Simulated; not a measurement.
# Mg: a listed cell, distorted in several ways, part 2 of 2

How do energy, forces, pressure and gap of Mg change under random distortions, further strains and shifts, swapped elements, distortions that keep the symmetry, other functionals? Each case is one self-consistent run.

DFT PBE, scalar-relativistic, plane waves, PAW. The steps go on from the part before.

### Step 7. A random distortion, cell strained

What differs from the listed cell: strain xx, yy, zz, yz, xz, xy = -4.2, -4.0, -3.6, -0.5, -0.3, -0.1 %.

The input, input.yaml:

```yaml
crystal:
  lattice:
    - [-0.0086628282, 2.1425912032, 2.1519273082]
    - [2.1446334762, -0.013667519, 2.156931999]
    - [2.1484038262, 2.1513662442, -0.0174378691]
  atoms:
    - { symbol: Mg, position: [0.0, 0.0, 0.0] }
basis:
  ecutwfc: 420
kpoints:
  mp_grid: { grid: [14, 14, 14] }
hamiltonian:
  xc: pbe
scf:
  occupations: { method: gaussian, width: 0.1 }
output:
  forces: true
  stress: true
  eigenvalues: true
  populations: true
```

The run is started by

```sh
$ dft run input.yaml --threads 1 --pin off --max-ram 1331MiB --backend cpu --events-out ev --progress --plain --runs-dir out
```

The program printed (excerpt; [...] marks lines left out):

```text
Warning: RAYON_NUM_THREADS=1 ignored (pool sized by the plan → 1); use --threads N
[...]
Pseudopotentials: kind: paw
Pseudopotential: Mg, paw, valence charge 10, recommended cutoff 420 eV (normal), Mg.paw
Functional definition: PBE
[...]
Crystal: 1 atoms, lattice volume = 20.041 Å³
Basis set: ecut = 420 eV, 395 PW (Γ), exchange–correlation on 48×48×48 points (8 copies of the dense FFT grid, shifted against one another)
Bands: 9, of which v1, the nominal top of the filled ones, is band 5 counted from 1 (4 counted from 0)
Symmetry: 2 space group operations
Space group: P-1 (ITA 2), of the structure as read, at distance tolerance 2.7e-5 Å
k-points: 1376 of 2744
[...]
SCF iter   1: F=—  HF=-1923.735733 eV  |F-HF|=—  |Δ(HF+E_count)|=         —  Δρ=6.92e-4  dr2=7.09e-5  ethr=1.77e-3  ⟨swp⟩=5.4  Hψ=86874  notcnv=0
[...]
SCF iter   6: F=-1923.735787 eV  HF=-1923.735787 eV  |F-HF|=5.46e-12  |Δ(HF+E_count)|=  1.11e-10  Δρ=3.97e-7  dr2=3.18e-11  ethr=1.33e-11  ⟨swp⟩=1.4  Hψ=31045  notcnv=0
[...]
SCF converged after 6 iterations
Free energy (F): -1923.735787 eV
[...]
E sigma→0 (E₀):  -1923.734935 eV
Entropy (-TS):   -0.001704 eV (-1.704 meV/atom)
Fermi energy:    6.828700 eV
[...]
--- Forces (eV/Å), atoms counted from 1 ---
  atom   1  Mg     0.00000000     0.00000000     0.00000000
[...]
--- Stress (GPa, compression-positive) ---
        6.847064       0.093513       0.279302
        0.093513       6.819279       0.499647
        0.279302       0.499647       6.740625
  P = ⅓ Tr σ = 6.8023 GPa (68.023 kbar)
--- Band table (eV; the first three rows and the last of 1376) ---
  k-point 0: bands = ["-68.9635", "-35.6897", "-35.6895", "-35.6880", "-0.7003", "19.8727", "20.0278", "20.2234", "22.4103"]
[...]
--- Löwdin populations: 1 site ---
  site symbol       q [e]
     0     Mg      9.4841
  spilling = 0.051590 (of n_electrons = 10.000000)
```

It took 34 s on 1 thread of an x86-64 CPU, shared host; peak memory 0.53 GiB.

Per atom:

```tsv
atom	Löwdin electrons
Mg1	9.48
```

The Löwdin counts miss 0.52 of the 10 electrons, which the atomic orbitals do not span, so they are no charges.

### Step 8. Changing settings: occupations.method tetrahedron, width left out

Changes to input.yaml since step 7:

```diff
@@ -14,7 +14,6 @@
 scf:
-  occupations: { method: gaussian, width: 0.1 }
+  occupations: { method: tetrahedron }
 output:
   forces: true
+  eigenvalues: true
   stress: true
-  eigenvalues: true
-  populations: true
```

The run is started by

```sh
$ dft run input.yaml --threads 1 --pin off --max-ram 1331MiB --backend cpu --events-out ev --progress --plain --runs-dir out
```

The program printed (excerpt; [...] marks lines left out):

```text
Warning: output.forces, output.stress, relax.cell or npt_langevin: where a Kohn–Sham band that disperses or a degenerate level is filled in part under the method tetrahedron, the forces or the stress that this run publishes need not agree with its energy (scf.occupations.method in the [...]
Warning: RAYON_NUM_THREADS=1 ignored (pool sized by the plan → 1); use --threads N
[...]
[... 3 set-up lines as earlier in the session ...]
[...]
Crystal: 1 atoms, lattice volume = 20.041 Å³
Basis set: ecut = 420 eV, 395 PW (Γ), exchange–correlation on 48×48×48 points (8 copies of the dense FFT grid, shifted against one another)
Bands: 9, of which v1, the nominal top of the filled ones, is band 5 counted from 1 (4 counted from 0)
[... 2 set-up lines as earlier in the session ...]
k-points: 1376 of 2744
[...]
SCF iter   1: F=—  HF=-1923.733322 eV  |F-HF|=—  |Δ(HF+E_count)|=         —  Δρ=6.37e-4  dr2=6.41e-5  ethr=1.77e-3  ⟨swp⟩=6.0  Hψ=91985  notcnv=0
[...]
SCF iter   4: F=-1923.733445 eV  HF=-1923.733445 eV  |F-HF|=1.00e-8  |Δ(HF+E_count)|=   2.61e-7  Δρ=1.19e-5  dr2=2.35e-8  ethr=1.00e-9  ⟨swp⟩=3.9  Hψ=35376  notcnv=0
[...]
SCF converged after 4 iterations
Stability not checked: this state was not tested for a lower state beside it, because cold or Methfessel-Paxton smearing, or corrected tetrahedra, fill the levels in a way that the test cannot read (fill_not_monotonic; see scf.lower_state_search)
Free energy (F): -1923.733445 eV
[...]
E sigma→0 (E₀):  -1923.733445 eV
Fermi energy:    6.807486 eV
[...]
--- Forces (eV/Å), atoms counted from 1 ---
  atom   1  Mg     0.00000000     0.00000000     0.00000000
[...]
--- Stress (GPa, compression-positive) ---
        6.573781       0.085688       0.213219
        0.085688       6.567611       0.381647
        0.213218       0.381647       6.501407
  P = ⅓ Tr σ = 6.5476 GPa (65.476 kbar)
--- Band table (eV; the first three rows and the last of 1376) ---
  k-point 0: bands = ["-68.9737", "-35.6995", "-35.6992", "-35.6979", "-0.7006", "19.8720", "20.0272", "20.2227", "22.4096"]
[...]
```

Wall time 23 s (1 thread of an x86-64 CPU, shared host); peak memory 0.54 GiB.

```tsv
run	ending	energy change	pressure (GPa)	gap (eV)	force (eV/Å)	cycles	time
step 7	converged	0	6.8	0.00	0.00	6	34 s
variant	converged	+1.5 meV/atom (σ→0)	6.5	0.00	0.00	4	23 s
```

Changing the smearing moves the energy by +1.5 meV/atom (σ→0 values). Cost: 4 SCF cycles against 6, 23 s against 34 s.

### Step 9. A distortion of lower symmetry

The change: strain xx, yy, zz, yz, xz, xy = -1.0, -1.0, -1.0, -1.0, +1.0, -1.0 %.

The input, input.yaml:

```yaml
crystal:
  lattice:
    - [0.0, 2.1996850758, 2.1996850758]
    - [2.2445701958, -0.04488512, 2.2445701958]
    - [2.1996850758, 2.1996850758, 0.0]
  atoms:
    - { symbol: Mg, position: [0.0, 0.0, 0.0] }
basis:
  ecutwfc: 420
kpoints:
  mp_grid: { grid: [15, 14, 15] }
hamiltonian:
  xc: pbe
scf:
  occupations: { method: gaussian, width: 0.1 }
output:
  forces: true
  stress: true
  eigenvalues: true
  write_density: true
  write_potential: true
  elf: true
  volumetric_format: npy
```

The run is started by

```sh
$ dft run input.yaml --threads 1 --pin off --max-ram 1331MiB --backend cpu --events-out ev --progress --plain --runs-dir out
```

The program printed (excerpt; [...] marks lines left out):

```text
Warning: crystal.symmetry: narrowed to the stabiliser of the k-point mesh — unitary ops 12 → 4; excluded 8 operations that carry a point of the 15×14×15 mesh (shift [0, 0, 0]) off the mesh (the run samples exactly the mesh kpoints.mp_grid names, as under crystal.symmetry.detect: false, [...]
Warning: RAYON_NUM_THREADS=1 ignored (pool sized by the plan → 1); use --threads N
[...]
[... 3 set-up lines as earlier in the session ...]
[...]
Crystal: 1 atoms, lattice volume = 21.938 Å³
Basis set: ecut = 420 eV, 423 PW (Γ), exchange–correlation on 48×48×48 points (8 copies of the dense FFT grid, shifted against one another)
Bands: 9, of which v1, the nominal top of the filled ones, is band 5 counted from 1 (4 counted from 0)
Symmetry: 4 space group operations
k-points: 848 of 3150
[...]
SCF iter   1: F=—  HF=-1923.780682 eV  |F-HF|=—  |Δ(HF+E_count)|=         —  Δρ=4.49e-4  dr2=2.13e-5  ethr=1.77e-3  ⟨swp⟩=5.4  Hψ=53297  notcnv=0
[...]
SCF iter   6: F=-1923.780811 eV  HF=-1923.780811 eV  |F-HF|=1.84e-11  |Δ(HF+E_count)|=   2.29e-9  Δρ=5.91e-7  dr2=5.14e-11  ethr=6.89e-11  ⟨swp⟩=5.1  Hψ=34668  notcnv=0
[...]
SCF converged after 6 iterations
Free energy (F): -1923.780811 eV
[...]
E sigma→0 (E₀):  -1923.779736 eV
Entropy (-TS):   -0.002149 eV (-2.149 meV/atom)
Fermi energy:    6.008730 eV
[...]
--- Forces (eV/Å), atoms counted from 1 ---
  atom   1  Mg     0.00000000    -0.00000000     0.00000000
[...]
--- Stress (GPa, compression-positive) ---
        2.039387       0.622526      -0.545450
        0.622526       2.096167       0.622526
       -0.545450       0.622526       2.039387
  P = ⅓ Tr σ = 2.0583 GPa (20.583 kbar)
--- Band table (eV; the first three rows and the last of 848) ---
  k-point 0: bands = ["-69.8992", "-36.6360", "-36.6320", "-36.6315", "-1.0987", "18.0926", "18.9219", "18.9220", "19.9769"]
[...]
```

Wall time 24 s (1 thread of an x86-64 CPU, shared host); peak memory 0.45 GiB.

Axes a, b and c in the maps are those of this run's conventional cell (a, b, c = 3.111, 3.111, 7.853 Å).

Density in a lattice plane of the grid's cell (edges 3.11 and 7.85 Å, at 0.000 of the third edge), which holds Mg.

Ten even steps from '0' (0.08 e/Å³) to '9' (31.42 e/Å³):
```
3100000001
0000000000
0000000000
0000000000
0000000000
0000000000
0000000000
0000000000
0000000000
0000000000
0000000000
0000000000
0000000000
0000000000
0000000000
0000000000
0000000000
0000000000
3100000001
9400000004
```
Columns run along the first of these edges and rows up along the second, over one cell in 10 and 20 even steps from the bottom left corner. Atoms in the plane (fractional): Mg at (0.00, 0.00).

ELF in the same plane.

Ten even steps from ' ' (0.04) to '@' (0.63):
```
****::  **%%**  ::**
..    ==##%%##==    
--==**##%%##%%##**==
@@@@%%%%##**##%%%%@@
@@@@%%++::..::++%%@@
@@@@##::      ::##@@
@@@@**..      ..**@@
%%%%##--..  ..--##%%
****####**++**####**
++**####%%%%%%####**
****####**++**####**
%%%%##--..  ..--##%%
@@@@**..      ..**@@
@@@@##::      ::##@@
@@@@%%++::..::++%%@@
@@@@%%%%##**##%%%%@@
--==**##%%##%%##**==
..    ==##%%##==    
****::  **%%**  ::**
::++==  ++@@++  ==++
```
Columns run along the first of these edges and rows up along the second, over one cell in 10 and 20 even steps from the bottom left corner. Atoms in the plane (fractional): Mg at (0.00, 0.00).

Both are smooth fields of the valence electrons: close to the nuclei they are not physical.

The highest ELF values outside the cores: 0.63 between the atoms, 1.9 Å from Mg; 0.58 on the Mg–Mg line, 1.6 Å from Mg.

### Step 10. Results

This closing draws on all 2 parts.

```
step                                          case  energy (meV/atom)  pressure (GPa)  largest force (eV/Å)  gap on the mesh (eV)
   2  another functional, on a distorted cell: LDA                n/a             0.5                  0.00                  0.00
   4   one element swapped, cell strained: Mg → Be                n/a           -23.3                  0.00                  0.00
   5          a distortion that keeps the symmetry               +0.0             2.3                  0.00                  0.00
   7            a random distortion, cell strained             +44.0*             6.8                  0.00                  0.00
   9                a distortion of lower symmetry              -0.8*             2.1                  0.00                  0.00
```

Energies are counted from step 5, with the smearing taken to zero; a star marks another k mesh, which can shift energies by itself, so starred rows don't rank against the others. Other atoms or functionals have another zero of energy (n/a). A gap of 0.00 means none on the mesh at this level.

With one atom in the cell, moving it shifts the whole crystal, so no force arises from that. The distorted cells of the listed formula and level show no gap on the mesh.
